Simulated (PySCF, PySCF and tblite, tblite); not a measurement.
# C₄H₁₀O₂S: conformers and averaged spectra, part 3 of 3

PySCF and tblite. Atoms count from 0.

## 8. Shieldings, conformer 4: PBE0/pcSseg-1 in chloroform

What the job is given:

```
{"job": {"xc": "PBE0", "basis": "pcSseg-1", "solvent": "chloroform", "kind": "nmr", "pop": false}, "charge": 0, "multiplicity": 1}
C      2.045878     0.359175     0.266098
C      0.775913     0.737865     1.019111
C     -0.123572    -0.459739     1.252947
S     -0.906638    -1.081788    -0.273269
C     -1.827250     0.333487    -0.952591
O      0.085863    -1.468509    -1.238871
O     -1.864301    -2.077417     0.125443
H      2.655432    -0.311727     0.866708
H      2.632849     1.246543     0.042292
H      1.797558    -0.146340    -0.662250
H      0.228924     1.501295     0.462636
H      1.043115     1.171571     1.987277
H     -0.960451    -0.235337     1.909180
H      0.428903    -1.306641     1.653292
H     -2.511146    -0.070232    -1.688562
H     -1.130496     1.014248    -1.422058
H     -2.377581     0.805577    -0.149770
```

The program printed:

```text
coarse grid: 14344 points
cycle   1  E = -706.1964363162  dE =  1.394e+00  |g| = 1.129e+00  |ddm| = 3.701e+00
cycle   2  E = -705.7508746158  dE =  4.456e-01  |g| = 1.931e+00  |ddm| = 2.418e+00
cycle   3  E = -706.4207036065  dE = -6.698e-01  |g| = 1.663e-01  |ddm| = 1.696e+00
cycle   4  E = -706.4268158775  dE = -6.112e-03  |g| = 5.477e-02  |ddm| = 1.720e-01
cycle   5  E = -706.4275222574  dE = -7.064e-04  |g| = 1.036e-02  |ddm| = 4.515e-02
cycle   6  E = -706.4275434720  dE = -2.121e-05  |g| = 3.772e-03  |ddm| = 1.179e-02
cycle   7  E = -706.4275456636  dE = -2.192e-06  |g| = 1.564e-03  |ddm| = 3.636e-03
final grid: 132720 points
cycle   8  E = -706.4935673333  dE = -3.186e-05  |g| = 1.287e-02  |ddm| = 2.896e-02
cycle   9  E = -706.4935285802  dE =  3.875e-05  |g| = 1.891e-02  |ddm| = 2.497e-02
cycle  10  E = -706.4936022972  dE = -7.372e-05  |g| = 2.387e-03  |ddm| = 1.566e-02
cycle  11  E = -706.4936033460  dE = -1.049e-06  |g| = 1.778e-04  |ddm| = 1.791e-03
cycle  12  E = -706.4936033499  dE = -3.827e-09  |g| = 1.401e-04  |ddm| = 2.479e-04
cycle  13  E = -706.4936033532  dE = -3.319e-09  |g| = 3.680e-05  |ddm| = 1.209e-04
cycle  14  E = -706.4936033534  dE = -2.369e-10  |g| = 7.898e-06  |ddm| = 3.293e-05
converged SCF energy = -706.4936033534

GIAO shielding tensors (ppm)
atom      isotropic    diamagn.    paramagn.     s11        s22        s33       span
  0 C      174.407     249.161     -74.755    160.723    175.142    187.356     26.633
  1 C      166.268     250.254     -83.985    160.928    165.345    172.532     11.603
  2 C      122.217     258.437    -136.220     97.161    109.518    159.972     62.811
  3 S      188.896    1051.966    -863.069     53.346    195.492    317.851    264.505
  4 C      140.803     256.843    -116.040    110.907    122.647    188.854     77.947
  5 O      122.498     403.706    -281.208     70.508     98.437    198.549    128.041
  6 O      122.182     398.054    -275.873     71.032     99.996    195.517    124.485
  7 H       30.903      30.173       0.730     27.079     28.203     37.426     10.346
  8 H       30.770      29.589       1.180     26.100     27.855     38.355     12.255
  9 H       29.342      31.909      -2.566     22.628     30.377     35.022     12.394
 10 H       30.015      33.538      -3.523     25.981     29.545     34.518      8.537
 11 H       29.770      30.436      -0.667     24.356     28.062     36.892     12.536
 12 H       28.636      32.519      -3.883     24.786     28.569     32.555      7.769
 13 H       28.841      32.077      -3.236     25.385     28.746     32.390      7.005
 14 H       28.643      28.089       0.553     26.015     26.519     33.394      7.379
 15 H       28.746      32.331      -3.585     24.969     28.282     32.986      8.017
 16 H       29.104      31.011      -1.907     26.137     27.037     34.138      8.001
```

Run time: 22 s. Hardware: 1 thread of Arm Neoverse V1, shared host; peak memory 0.93 GiB.

In short: HOMO -8.11 eV, LUMO 1.30 eV; dipole 5.68 D.

## 9. Shieldings, conformer 5: PBE0/pcSseg-1 in chloroform

What the job is given:

```
{"job": {"xc": "PBE0", "basis": "pcSseg-1", "solvent": "chloroform", "kind": "nmr", "pop": false}, "charge": 0, "multiplicity": 1}
C      1.573034     0.948201    -0.284376
C      1.539328    -0.481719     0.239800
C      0.239790    -1.186121    -0.091217
S     -1.181542    -0.415282     0.767889
C     -1.976079     0.645046    -0.480110
O     -2.114862    -1.460061     1.092585
O     -0.716137     0.415215     1.844822
H      1.365321     0.977450    -1.352839
H      2.554988     1.383904    -0.117457
H      0.841551     1.550903     0.246088
H      1.652760    -0.462825     1.324298
H      2.371113    -1.051767    -0.182243
H      0.240161    -2.219617     0.245468
H      0.006187    -1.151265    -1.152348
H     -2.359187     0.004160    -1.263164
H     -1.253387     1.353873    -0.860115
H     -2.790037     1.161935     0.013010
```

The program printed:

```text
coarse grid: 14344 points
cycle   1  E = -706.1962055622  dE =  1.392e+00  |g| = 1.128e+00  |ddm| = 3.706e+00
cycle   2  E = -705.7500449423  dE =  4.462e-01  |g| = 1.931e+00  |ddm| = 2.396e+00
cycle   3  E = -706.4203934373  dE = -6.703e-01  |g| = 1.663e-01  |ddm| = 1.679e+00
cycle   4  E = -706.4265108596  dE = -6.117e-03  |g| = 5.431e-02  |ddm| = 1.718e-01
cycle   5  E = -706.4272111992  dE = -7.003e-04  |g| = 9.230e-03  |ddm| = 4.487e-02
cycle   6  E = -706.4272294405  dE = -1.824e-05  |g| = 2.850e-03  |ddm| = 1.110e-02
cycle   7  E = -706.4272307900  dE = -1.349e-06  |g| = 1.236e-03  |ddm| = 2.818e-03
final grid: 132720 points
cycle   8  E = -706.4929559887  dE = -3.245e-05  |g| = 1.243e-02  |ddm| = 2.908e-02
cycle   9  E = -706.4929216064  dE =  3.438e-05  |g| = 1.801e-02  |ddm| = 2.373e-02
cycle  10  E = -706.4929888131  dE = -6.721e-05  |g| = 2.347e-03  |ddm| = 1.479e-02
cycle  11  E = -706.4929898295  dE = -1.016e-06  |g| = 1.714e-04  |ddm| = 1.745e-03
cycle  12  E = -706.4929898336  dE = -4.130e-09  |g| = 1.230e-04  |ddm| = 2.372e-04
cycle  13  E = -706.4929898361  dE = -2.463e-09  |g| = 4.096e-05  |ddm| = 1.101e-04
cycle  14  E = -706.4929898364  dE = -2.974e-10  |g| = 6.946e-06  |ddm| = 3.513e-05
converged SCF energy = -706.4929898364

GIAO shielding tensors (ppm)
atom      isotropic    diamagn.    paramagn.     s11        s22        s33       span
  0 C      171.719     250.630     -78.911    159.084    170.867    185.205     26.121
  1 C      165.851     249.208     -83.357    157.456    168.146    171.950     14.494
  2 C      121.052     258.378    -137.326     84.246    115.818    163.092     78.846
  3 S      199.273    1052.080    -852.807     50.934    197.469    349.416    298.482
  4 C      134.154     256.642    -122.488    104.779    110.702    186.982     82.203
  5 O      122.232     398.242    -276.010     74.763    106.713    185.220    110.457
  6 O      142.984     403.291    -260.307     91.329    108.668    228.955    137.626
  7 H       30.976      31.765      -0.789     27.308     28.957     36.662      9.354
  8 H       30.432      29.326       1.106     25.829     27.349     38.118     12.290
  9 H       30.097      32.764      -2.667     25.161     30.983     34.147      8.987
 10 H       29.620      31.798      -2.178     25.993     28.074     34.794      8.801
 11 H       29.893      29.967      -0.074     24.417     27.990     37.272     12.855
 12 H       28.560      31.812      -3.252     24.097     28.485     33.098      9.001
 13 H       28.658      33.693      -5.035     25.975     28.605     31.395      5.420
 14 H       28.959      30.405      -1.447     26.272     26.854     33.750      7.478
 15 H       28.976      32.713      -3.738     25.456     29.246     32.226      6.770
 16 H       28.638      28.147       0.492     26.006     26.253     33.656      7.649
```

It took 22 s on 1 thread of Arm Neoverse V1, shared host; peak memory 1 GiB.

This run: HOMO -8.20 eV, LUMO 1.27 eV; dipole 5.56 D.

## 10. The ensemble: properties at PBE0/pcSseg-1 in chloroform

What the job is given:

```
{"job": {"study": "conf", "smiles": "CCCS(C)(=O)=O", "search": {"seed": 8539, "n_embed": 90, "ff_keep": 18, "window": 3.0, "nmax": 10, "temps": [250, 273.15, 298.15, 323.15, 373.15], "t_ref": 298.15, "order": 0.001}, "level": {"nmr": {"xc": "PBE0", "basis": "pcSseg-1", "solvent": "chloroform"}}, "kind": "conf"}, "charge": 0, "multiplicity": 1}
C      2.230712    -1.142070    -0.141041
C      0.803593    -0.666819    -0.398593
C      0.482442     0.602092     0.362595
S     -1.084293     1.311734    -0.234575
C     -2.364768     0.128782     0.281216
O     -1.315909     2.546797     0.463726
O     -1.058236     1.348434    -1.671098
H      2.946592    -0.387487    -0.456793
H      2.429515    -2.056884    -0.693102
H      2.383158    -1.339208     0.917824
H      0.105621    -1.456263    -0.112547
H      0.666435    -0.462419    -1.461996
H      1.227180     1.374810     0.184451
H      0.370441     0.450591     1.432433
H     -3.322809     0.583129     0.061878
H     -2.263754    -0.039881     1.344946
H     -2.242918    -0.783308    -0.286462
```

The program printed:

```text
conformer  sym    E(xTB)   E(DFT)   G(298.15 K)  weight  dipole/D
    1     C1      0.000    0.911    0.970   0.1012    5.399
    2     C1      0.379    0.021    0.000   0.5205    5.757
    3     Cs      0.337    0.000    0.256   0.3381    5.451
    4     C1      0.412    1.400    1.745   0.0274    5.685
    5     C1      0.537    1.701    2.194   0.0128    5.565

mean shielding (ppm) by class
class atoms           250 K   273.15 K   298.15 K   323.15 K   373.15 K
  0 C  0            172.485    172.475    172.465    172.457    172.443
  1 C  1            167.822    167.809    167.797    167.785    167.763
  2 C  2            122.547    122.559    122.571    122.582      122.6
  3 S  3            195.733    195.723    195.712    195.702    195.681
  4 C  4            139.711    139.675    139.635    139.595    139.517
  5 O  5,6          140.978     140.78    140.566    140.353    139.941
  6 H  7,8,9         30.545     30.542     30.539     30.535     30.529
  7 H  10,11         29.887     29.884      29.88     29.876     29.869
  8 H  12,13         28.896     28.893     28.891     28.888     28.882
  9 H  14,15,16      28.895     28.895     28.894     28.893     28.891
```

It took 2 min on 1 thread of Arm Neoverse V1, shared host. This counts the runs that the step sums up.

The search (ETKDG and KDG, MMFF94s, GFN2-xTB) embedded 90 structures, kept 5 distinct ones after the force field and 5 after xTB; 5 were carried on (window 3.0 kcal/mol at the search's own energies). Energies: PBE0/pcSseg-1 in chloroform with D3(BJ).

The conformers at 298 K:

```csv
no.,group,mirror pair,ΔE xTB,ΔE DFT,ΔG,weight (%),μ (D),C0–C1–C2–S3 (°),C1–C2–S3–O5 (°),"A, B, C (GHz)"
1,C1,yes,0.00,0.91,0.97,10.1,5.40,-74,-51,"3.83, 1.56, 1.49"
2,C1,yes,0.38,0.02,0.00,52.0,5.76,168,-177,"4.03, 1.30, 1.26"
3,Cs,no,0.34,0.00,0.26,33.8,5.45,-180,-65,"4.23, 1.28, 1.24"
4,C1,yes,0.41,1.40,1.75,2.7,5.68,-70,59,"3.57, 1.56, 1.53"
5,C1,yes,0.54,1.70,2.19,1.3,5.57,-66,-146,"3.55, 1.65, 1.53"
```

Energies in kcal/mol. ΔG holds xTB vibrations and rotation, symmetry numbers and mirror pairs.

Weights (%) by temperature:

| no. | 250 K | 273 K | 298 K | 323 K | 373 K |
| --- | --- | --- | --- | --- | --- |
| 2 | 54.0 | 53.1 | 52.0 | 51.0 | 49.0 |
| 3 | 36.0 | 34.9 | 33.8 | 32.7 | 30.8 |
| 1 | 7.6 | 8.8 | 10.1 | 11.3 | 13.5 |
| 4 | 1.7 | 2.2 | 2.7 | 3.3 | 4.5 |
| 5 | 0.7 | 1.0 | 1.3 | 1.6 | 2.3 |

Other ways of weighting, at the same temperature:

```csv
scheme,2,3,1,4,5,mean μ (D)
DFT free energy,52,34,10,3,1,5.61
"DFT energy, symmetry counted",53,27,12,5,3,5.62
DFT energy alone,41,43,9,4,2,5.58
"xTB energy, symmetry counted",19,10,37,18,15,5.55
xTB free energy,24,16,40,12,8,5.54
lowest conformer only,100,0,0,0,0,5.76
equal weights,20,20,20,20,20,5.57
conformers found from three starts alone,0,100,0,0,0,5.45
```

Shifts against references run at the same level (17O H2O 342.2, 1H TMS 31.70, 13C TMS 187.6 ppm of shielding), by class of atoms, at 298 K:

```csv
atoms,environment,no. 2,no. 3,no. 1,average,measured
C2,sp3 CH2 bonded to S,65.6,64.5,63.6,65.0,56.3
C4,methyl carbon bonded to S,46.6,49.3,50.3,48.0,–
C1,sp3 CH2,22.2,16.3,18.5,19.8,16.3
C0,methyl carbon,15.2,14.8,16.3,15.1,13.0
"H12, H13",hydrogen on an sp3 CH2 bonded to S,2.82,2.75,2.85,2.81,–
"H14, H15, H16",hydrogen on a methyl carbon bonded to S,2.75,2.87,2.84,2.80,–
"H10, H11",hydrogen on an sp3 CH2,1.71,1.91,2.08,1.82,–
"H7, H8, H9",hydrogen on a methyl carbon,1.13,1.15,1.29,1.16,–
S3,sulfone sulfur,193 (σ),199 (σ),198 (σ),196 (σ),–
"O5, O6",S=O oxygen,202.9,196.8,205.4,201.7,–
```

Measured: solution, not stated per compound (mostly CDCl3 or CCl4); Pretsch, Buehlmann, Badertscher, Structure Determination of Organic Compounds, 4th ed. (2009).

Effective distances for nuclear Overhauser effects, ⟨r⁻⁶⟩^(−1/6) over all pairs of two classes (Å): H7···H10 2.61; H10···H12 2.67; H7···H12 3.00; H12···H14 3.22; H10···H14 3.35; H7···H14 5.15.

## 11. What came out

What follows sums up all 3 parts.

| quantity | value |
| --- | --- |
| conformers | 5; the first in weight is no. 2 (C1), 52 % at 298 K |
| root-mean-square dipole | 5.62 D |
| averaged 13C shifts (PBE0/pcSseg-1 in chloroform) | 65.0, 48.0, 19.8, 15.1 ppm |
| averaged 1H shifts (PBE0/pcSseg-1 in chloroform) | 2.81, 2.80, 1.82, 1.16 ppm |

What this shows: Conformer 2 leads with 52 % at 298 K, and its share goes from 54 % at 250 K to 49 % at 373 K. xTB puts no. 1 lowest, DFT no. 3. Among conformers over 5 %, C1 differs by 6.0 ppm, while the average moves by 0.1 ppm from 250 to 373 K. Against 3 measured 13C shifts the average misses by 4.8 ppm, the leading conformer alone by 5.8 ppm. Vibration is missing from the shifts, so part of that gap is not the functional's.
